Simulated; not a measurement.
**GaSiO (doublet): geometry optimisation**

Where does this start of GaSiO (doublet) end when it is relaxed?

Computed with an electronic-structure code, Gaussian basis. Level: UKS PBE0/def2-TZVP.

## (1) The starting structure

3 atoms, charge 0, spin multiplicity 2.

Atoms are counted from 1 here; the program's logs count them from 0.

Bond lengths: O1–Ga2 1.629 Å, Ga2–Si3 2.500 Å. Angles: O1–Ga2–Si3 150.3°.

As a file:

```xyz
3
GaOSi
O    -1.9370   -0.2995   -0.0031
Ga   -0.3854    0.1974    0.0016
Si    2.0602   -0.3195   -0.0021
```

The start was built by rule and, where that kept it together, relaxed with GFN2-xTB. Sticks and bond lists go by distance. No spin-orbit coupling is included. 

## (2) The run

in.yaml reads:

```yaml
crystal:
  periodic: [false, false, false]
  atoms:
    - {symbol: O, position_ang: [-1.937033, -0.299515, -0.003093]}
    - {symbol: Ga, position_ang: [-0.385380, 0.197448, 0.001575]}
    - {symbol: Si, position_ang: [2.060181, -0.319546, -0.002148]}
basis:
  gaussian: {orbitals: def2-TZVP}
magnetization: {spin_polarized: true, initial_magnetization: 1}
hamiltonian: {xc: pbe0}
relax: {f_tol: 0.004, max_steps: 80}
```

Command:

```console
$ dft run in.yaml --threads 1 --pin off --events-out ev --progress --plain --max-ram 2176MiB
```

Log, shortened:

```text
Functional definition: PBE0
  name "PBE0"
  cite "Adamo & Barone, J. Chem. Phys. 110, 6158 (1999) doi:10.1063/1.478522"
  cite "Perdew, Burke & Ernzerhof, Phys. Rev. Lett. 77, 3865 (1996) doi:10.1103/PhysRevLett.77.3865"
  parent pbe
[...]
832 factors; their error is unknown
[...]
mean field -62288.09169265 eV, -2289.0451493201 hartree, gradient 5.2e-8 eV, S^2 0.758022; 5 other end points of the search recorded, 0 dependent functions left out
[...]
reference -62288.09171711 eV, -2289.0451502190 hartree; 27, 26 occupied and 89, 90 virtual orbitals, 832 factors
relax step   1: F+E_penalty+E_count = -62288.09169265 eV  Δ(F+E_penalty+E_count) = +0.000e0 eV  max|allowed force component| = 1.877e0 eV/Å  Δτ_max = 0.0000 Å  (179 SCF iters, accepted)
[...]
relax step   5: F+E_penalty+E_count = -62288.25642734 eV  Δ(F+E_penalty+E_count) = -2.695e-4 eV  max|allowed force component| = 1.543e-2 eV/Å  Δτ_max = 0.0069 Å  (190 SCF iters, accepted)
[...]
relax step   6: F+E_penalty+E_count = -62288.25644034 eV  Δ(F+E_penalty+E_count) = -1.299e-5 eV  max|allowed force component| = 4.752e-4 eV/Å  Δτ_max = 0.0013 Å  (183 SCF iters, accepted)
832 factors; their error is unknown
[...]
mean field -62288.25644269 eV, -2289.0512037722 hartree, gradient 3.0e-10 eV, S^2 0.758863; 11 other end points of the search recorded, 0 dependent functions left out
[...]
reference -62288.25646654 eV, -2289.0512046486 hartree; 27, 26 occupied and 89, 90 virtual orbitals, 832 factors
Total energy: -62288.25646654 eV, -2289.0512046486 hartree
Atom 0 at    -1.996207    -0.102914    -0.001434 Å, force    -0.000052     0.000172     0.000021 eV/Å
Atom 1 at    -0.340565    -0.135374    -0.001249 Å, force     0.000495    -0.000298    -0.000035 eV/Å
Atom 2 at     2.074540    -0.183325    -0.000983 Å, force    -0.000443     0.000126     0.000014 eV/Å
Dipole moment:     1.158557    -0.022754     0.000122 e Å
```

Run time: 3.3 min. Hardware: 1 thread of Intel Xeon Platinum 8375C at 2.90GHz, shared host; peak memory 0.45 GiB.

Relaxation path:

| step | energy from step 1 (eV) | largest force component (eV/Å) |
| --- | --- | --- |
| 1 | 0.0000 | 1.8767 |
| 2 | -0.1330 | 0.7946 |
| 3 | -0.1377 | 1.3009 |
| 4 | -0.1645 | 0.0798 |
| 5 | -0.1647 | 0.0154 |
| 6 | -0.1647 | 0.0005 |

Distances of close pairs at the start and the end, largest changes first:

| bond | before (Å) | after (Å) | change (Å) |
| --- | --- | --- | --- |
| Ga2–Si3 | 2.500 | 2.416 | -0.084 |
| O1–Ga2 | 1.629 | 1.656 | +0.027 |

Mulliken charges at the end point, from the report:

| atom | value (e) |
| --- | --- |
| O1 | -0.51 |
| Ga2 | 0.40 |
| Si3 | 0.11 |

At the end: Bond lengths: O1–Ga2 1.656 Å, Ga2–Si3 2.416 Å. Angles: O1–Ga2–Si3 180.0°.

## (3) Results

| quantity | value |
| --- | --- |
| steps | 6 |
| energy gained | 0.165 eV |
| shift from the start (rms) | 0.241 Å |
| total energy | -62288.2565 eV |
| dipole moment | 5.57 D |
| ⟨S²⟩ | 0.759 |

What this shows: The bonds of the start are those of the end. Ga2–Si3 went from 2.500 to 2.416 Å. No vibrations were run, so this is a stationary point, not a proven minimum, and this spin need not be the ground state's.
